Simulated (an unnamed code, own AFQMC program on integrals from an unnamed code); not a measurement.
# GeHO (quartet): quantum Monte Carlo beside coupled cluster at angle O2–Ge1–H3 = 180.0°, cc-pVDZ

Aim: compute GeHO (quartet) with auxiliary-field quantum Monte Carlo on the same integrals as coupled cluster, and set the energies side by side.

The runs use the unnamed code, Gaussian basis, and an in-house AFQMC program on its integrals; all values are calculated; cc-pVDZ, frozen cores.

Plan: PBE (unrestricted); r2SCAN (unrestricted); PBE0 (unrestricted); B3LYP (unrestricted); wB97M-V (unrestricted); B2PLYP (unrestricted); CCSD(T) on UHF; CCSDT(Q) on UHF; Phaseless AFQMC, CISD trial on UHF; Phaseless AFQMC, single-determinant trial on UHF; Free-projection AFQMC, CISD trial on UHF.

## 1. The system

The geometry derives from a PBE0/def2-TZVP stationary point (not a proven minimum). One angle is set to the value named; bond lengths are kept. No spin-orbit coupling is included. The filled d shell of Ge may be among the frozen orbitals whatever the setting's name suggests; the logs give the count.

3 atoms, charge 0, spin multiplicity 4.

Atoms are counted from 1 here; the program's logs count them from 0.

Bond lengths: Ge1–O2 1.855 Å, Ge1–H3 1.563 Å. Angles: O2–Ge1–H3 180.0°.

As a file:

```
Ge    0.00000    0.00000    0.09749
O     0.00000    0.00000   -1.75760
H     0.00000    0.00000    1.66011
```

## 2. PBE (unrestricted)

File in.yaml:

```yaml
crystal:
  periodic: [false, false, false]
  atoms:
    - {symbol: Ge, position_ang: [0.000000, 0.000000, 0.097486]}
    - {symbol: O, position_ang: [0.000000, 0.000000, -1.757600]}
    - {symbol: H, position_ang: [0.000000, 0.000000, 1.660114]}
basis:
  gaussian: {orbitals: cc-pVDZ}
magnetization: {spin_polarized: true, initial_magnetization: 3}
hamiltonian: {xc: {name: PBE}}
output: {orbitals: {seedname: orbitals}}
```

Started as:

```bash
$ dft run in.yaml --threads 1 --pin off --events-out ev --progress --plain --max-ram 1382MiB
```

The log of the run:

```text
Functional definition: PBE
  name "PBE"
  cite "Perdew, Burke & Ernzerhof, Phys. Rev. Lett. 77, 3865 (1996) doi:10.1103/PhysRevLett.77.3865"
  parent pbe
  parameter kappa = 0.804
  parameter beta = 0.06672455060314922
  exchange = pbe_x(kappa = kappa, mu = beta*pi^2/3)
  correlation = pbe_c(beta = beta)
568 factors; their error is unknown
mean field evaluation 1: about -58562.0823 eV, gradient 2.1e1 eV
mean field evaluation 2: about -58531.9103 eV, gradient 7.3e1 eV
mean field evaluation 4: about -58563.9331 eV, gradient 6.2e0 eV
mean field evaluation 8: about -58564.1591 eV, gradient 6.1e-2 eV
mean field evaluation 16: about -58562.0823 eV, gradient 2.1e1 eV
mean field evaluation 32: about -58564.1591 eV, gradient 1.1e-5 eV
mean field evaluation 64: about -58563.8184 eV, gradient 5.8e0 eV
mean field -58564.15910119 eV, -2152.1931507558 hartree, gradient 2.7e-5 eV, S^2 3.754400; 11 other end points of the search recorded, 0 dependent functions left out
reference -58564.15913034 eV, -2152.1931518272 hartree; 22, 19 occupied and 24, 27 virtual orbitals, 568 factors
Total energy: -58564.15913034 eV, -2152.1931518272 hartree
```

It took 5.5 s on 1 thread of Arm Neoverse V2, shared host.

From the report: ⟨S²⟩ of the determinant 3.754 (pure quartet: 3.75).

## 3. r2SCAN (unrestricted)

Edit in.yaml of step 2 so:

```diff
@@ -9,3 +9,2 @@
 magnetization: {spin_polarized: true, initial_magnetization: 3}
-hamiltonian: {xc: {name: PBE}}
-output: {orbitals: {seedname: orbitals}}
+hamiltonian: {xc: {name: r2SCAN}}
```

Launched as before.

The log of the run, shortened:

```text
Functional definition: r2SCAN
  name "r2SCAN"
  cite "Furness, Kaplan, Ning, Perdew & Sun, J. Phys. Chem. Lett. 11, 8208 (2020) doi:10.1021/acs.jpclett.0c02405"
  cite "Furness, Kaplan, Ning, Perdew & Sun, J. Phys. Chem. Lett. 11, 9248 (2020) doi:10.1021/acs.jpclett.0c03077"
  parent r2scan
[...]
568 factors; their error is unknown
[...]
mean field -58573.67030277 eV, -2152.5426809669 hartree, gradient 3.6e-5 eV, S^2 3.761609; 9 other end points of the search recorded, 0 dependent functions left out
reference -58573.67031179 eV, -2152.5426812986 hartree; 22, 19 occupied and 24, 27 virtual orbitals, 568 factors
Total energy: -58573.67031179 eV, -2152.5426812986 hartree
```

Run time: 11 s. Hardware: 1 thread of Arm Neoverse V2, shared host.

From the report: ⟨S²⟩ of the determinant 3.762 (pure quartet: 3.75).

## 4. PBE0 (unrestricted)

Edit in.yaml of step 3 so:

```diff
@@ -9,2 +9,3 @@
 magnetization: {spin_polarized: true, initial_magnetization: 3}
-hamiltonian: {xc: {name: r2SCAN}}
+hamiltonian: {xc: {name: PBE0}}
+output: {orbitals: {seedname: orbitals}}
```

Same command.

The log of the run, shortened:

```text
Functional definition: PBE0
  name "PBE0"
  cite "Adamo & Barone, J. Chem. Phys. 110, 6158 (1999) doi:10.1063/1.478522"
  cite "Perdew, Burke & Ernzerhof, Phys. Rev. Lett. 77, 3865 (1996) doi:10.1103/PhysRevLett.77.3865"
  parent pbe
[...]
500 factors; integrals over basis functions are off by at most 1.2e-3 eV
[...]
mean field -58565.58111144 eV, -2152.2454086689 hartree, gradient 7.2e-6 eV, S^2 3.759152; 2 other end points of the search recorded, 0 dependent functions left out
reference -58565.58113329 eV, -2152.2454094716 hartree; 22, 19 occupied and 24, 27 virtual orbitals, 500 factors
Total energy: -58565.58113329 eV, -2152.2454094716 hartree
```

It took 1.9 s on 1 thread of Arm Neoverse V2, shared host.

From the report: ⟨S²⟩ of the determinant 3.759 (pure quartet: 3.75).

## 5. B3LYP (unrestricted)

Edit in.yaml of step 4 so:

```diff
@@ -9,3 +9,2 @@
 magnetization: {spin_polarized: true, initial_magnetization: 3}
-hamiltonian: {xc: {name: PBE0}}
-output: {orbitals: {seedname: orbitals}}
+hamiltonian: {xc: {name: B3LYP}}
```

Same command.

The log of the run, shortened:

```text
Functional definition: B3LYP
  name "B3LYP"
  cite "Stephens, Devlin, Chabalowski & Frisch, J. Phys. Chem. 98, 11623 (1994) doi:10.1021/j100096a001"
  cite "Becke, Phys. Rev. A 38, 3098 (1988) doi:10.1103/PhysRevA.38.3098"
  cite "Lee, Yang & Parr, Phys. Rev. B 37, 785 (1988) doi:10.1103/PhysRevB.37.785"
  cite "Vosko, Wilk & Nusair, Can. J. Phys. 58, 1200 (1980) doi:10.1139/p80-159"
[...]
500 factors; integrals over basis functions are off by at most 1.2e-3 eV
[...]
mean field -58576.13802745 eV, -2152.6333681763 hartree, gradient 6.7e-6 eV, S^2 3.758920; 6 other end points of the search recorded, 0 dependent functions left out
reference -58576.13820801 eV, -2152.6333748118 hartree; 22, 19 occupied and 24, 27 virtual orbitals, 500 factors
Total energy: -58576.13820801 eV, -2152.6333748118 hartree
```

Wall time 3.3 s (1 thread of Arm Neoverse V2, shared host).

From the report: ⟨S²⟩ of the determinant 3.759 (pure quartet: 3.75).

## 6. wB97M-V (unrestricted)

Edit in.yaml of step 5 so:

```diff
@@ -9,2 +9,3 @@
 magnetization: {spin_polarized: true, initial_magnetization: 3}
-hamiltonian: {xc: {name: B3LYP}}
+hamiltonian: {xc: {name: wB97M-V}}
+output: {orbitals: {seedname: orbitals}}
```

Launched as before.

The log of the run, shortened:

```text
Functional definition: wB97M-V
  name "wB97M-V"
  cite "Mardirossian & Head-Gordon, J. Chem. Phys. 144, 214110 (2016) doi:10.1063/1.4952647"
  cite "Becke, J. Chem. Phys. 107, 8554 (1997) doi:10.1063/1.475007"
  cite "Vydrov & Van Voorhis, J. Chem. Phys. 133, 244103 (2010) doi:10.1063/1.3521275"
  # Of w^i u^j: cxij and so on, Table III.
[...]
  gx(w, u) = 1 - cx + cx01*u + cx10*w
  gss(w, u) = css00 + css04*u^4 + css10*w + css20*w^2 + css43*w^4*u^3
  gos(w, u) = cos00 + cos10*w + (cos20 + cos21*u)*w^2 + (cos60 + cos61*u)*w^6
[...]
      + integral(e_c_pw_mod_opposite_spin*gos(b97_w_opposite, b97_u_opposite)) + vv10(b, c)
500 factors; integrals over basis functions are off by at most 1.2e-3 eV
127 factors; integrals over basis functions are off by at most 4.3e-6 eV
[...]
mean field -58570.98128425 eV, -2152.4438613591 hartree, gradient 1.1e-5 eV, S^2 3.761014; 4 other end points of the search recorded, 0 dependent functions left out
reference -58570.98131276 eV, -2152.4438624070 hartree; 22, 19 occupied and 24, 27 virtual orbitals, 500 factors
Total energy: -58570.98131276 eV, -2152.4438624070 hartree
```

It took 15 s on 1 thread of Arm Neoverse V2, shared host.

From the report: ⟨S²⟩ of the determinant 3.761 (pure quartet: 3.75).

## 7. B2PLYP (unrestricted)

Edit in.yaml of step 6 so:

```diff
@@ -9,3 +9,3 @@
 magnetization: {spin_polarized: true, initial_magnetization: 3}
-hamiltonian: {xc: {name: wB97M-V}}
-output: {orbitals: {seedname: orbitals}}
+hamiltonian: {xc: {name: B2PLYP}}
+correlation: {electrons: outside_noble_gas}
```

Same command.

The log of the run, shortened:

```text
Functional definition: B2PLYP
  name "B2PLYP"
  cite "Grimme, J. Chem. Phys. 124, 034108 (2006) doi:10.1063/1.2148954"
  cite "Becke, Phys. Rev. A 38, 3098 (1988) doi:10.1103/PhysRevA.38.3098"
  cite "Lee, Yang & Parr, Phys. Rev. B 37, 785 (1988) doi:10.1103/PhysRevB.37.785"
[...]
500 factors; integrals over basis functions are off by at most 1.2e-3 eV
[...]
mean field -58559.88541318 eV, -2152.0360956185 hartree, gradient 2.0e-6 eV, S^2 3.768487; 6 other end points of the search recorded, 0 dependent functions left out
15 core orbitals not correlated: weight in the atoms' cores, before any rotation towards them, 0.993 or more for the frozen orbitals, at most 0.008 for the correlated occupied ones
reference -58559.88552667 eV, -2152.0360997891 hartree; 7, 4 occupied and 24, 27 virtual orbitals, 500 factors
second order -6.93061823 eV of doubles, -0.00000000 eV of singles
Total energy: -58561.75679359 eV, -2152.1048675801 hartree
```

Run time: 4 s. Hardware: 1 thread of Arm Neoverse V2, shared host.

From the report: ⟨S²⟩ of the determinant 3.768 (pure quartet: 3.75).

## 8. CCSD(T) on UHF

Edit in.yaml of step 7 so:

```diff
@@ -9,3 +9,2 @@
 magnetization: {spin_polarized: true, initial_magnetization: 3}
-hamiltonian: {xc: {name: B2PLYP}}
-correlation: {electrons: outside_noble_gas}
+correlation: {method: ccsd_t, electrons: outside_noble_gas, hamiltonian_folder: ham}
```

Same command.

The log of the run, shortened:

```text
Functional definition: HF
  name "HF"
  cite "Fock, Z. Phys. 61, 126 (1930) doi:10.1007/BF01340294"
  parent pbe
[...]
500 factors; integrals over basis functions are off by at most 1.2e-3 eV
[...]
mean field -58521.38141660 eV, -2150.6210998431 hartree, gradient 2.1e-6 eV, S^2 3.786571; 18 other end points of the search recorded, 0 dependent functions left out
determinant -58521.38141660 eV, -2150.6210998431 hartree, with singles and doubles -58527.60252576 eV, -2150.8497213878 hartree
determinant -58521.09839502 eV, -2150.6106989916 hartree, with singles and doubles -58527.28982647 eV, -2150.8382299009 hartree
determinant -58520.51345228 eV, -2150.5892027424 hartree, with singles and doubles -58526.80449399 eV, -2150.8203942612 hartree
determinant -58519.07028990 eV, -2150.5361675032 hartree, with singles and doubles -58525.47898301 eV, -2150.7716826311 hartree
determinant -58521.38141660 eV, -2150.6210998431 hartree, with singles and doubles -58527.60985276 eV, -2150.8499906500 hartree
determinant -58521.09839502 eV, -2150.6106989916 hartree, with singles and doubles -58527.29213621 eV, -2150.8383147824 hartree
15 core orbitals not correlated: weight in the atoms' cores, before any rotation towards them, 0.994 or more for the frozen orbitals, at most 0.007 for the correlated occupied ones
reference -58521.38141660 eV, -2150.6210998431 hartree; 7, 4 occupied and 24, 27 virtual orbitals, 500 factors
second order -5.45908293 eV of doubles, -0.00000000 eV of singles
cycle   1  -6.22843291 eV  change    3.2e-6 eV  update   2.2e-6
perturbative correction -0.17583086 eV, -0.0064616648 hartree
Total energy: -58527.78568036 eV, -2150.8564521953 hartree
```

It took 9.5 s on 1 thread of Arm Neoverse V2, shared host.

From the report: ⟨S²⟩ of the determinant 3.787 (pure quartet: 3.75); correlation -6.4043 eV; T1 0.027; largest double amplitude 0.06.

This run also writes the integrals to the folder ham.

[end of part 1 of 2]
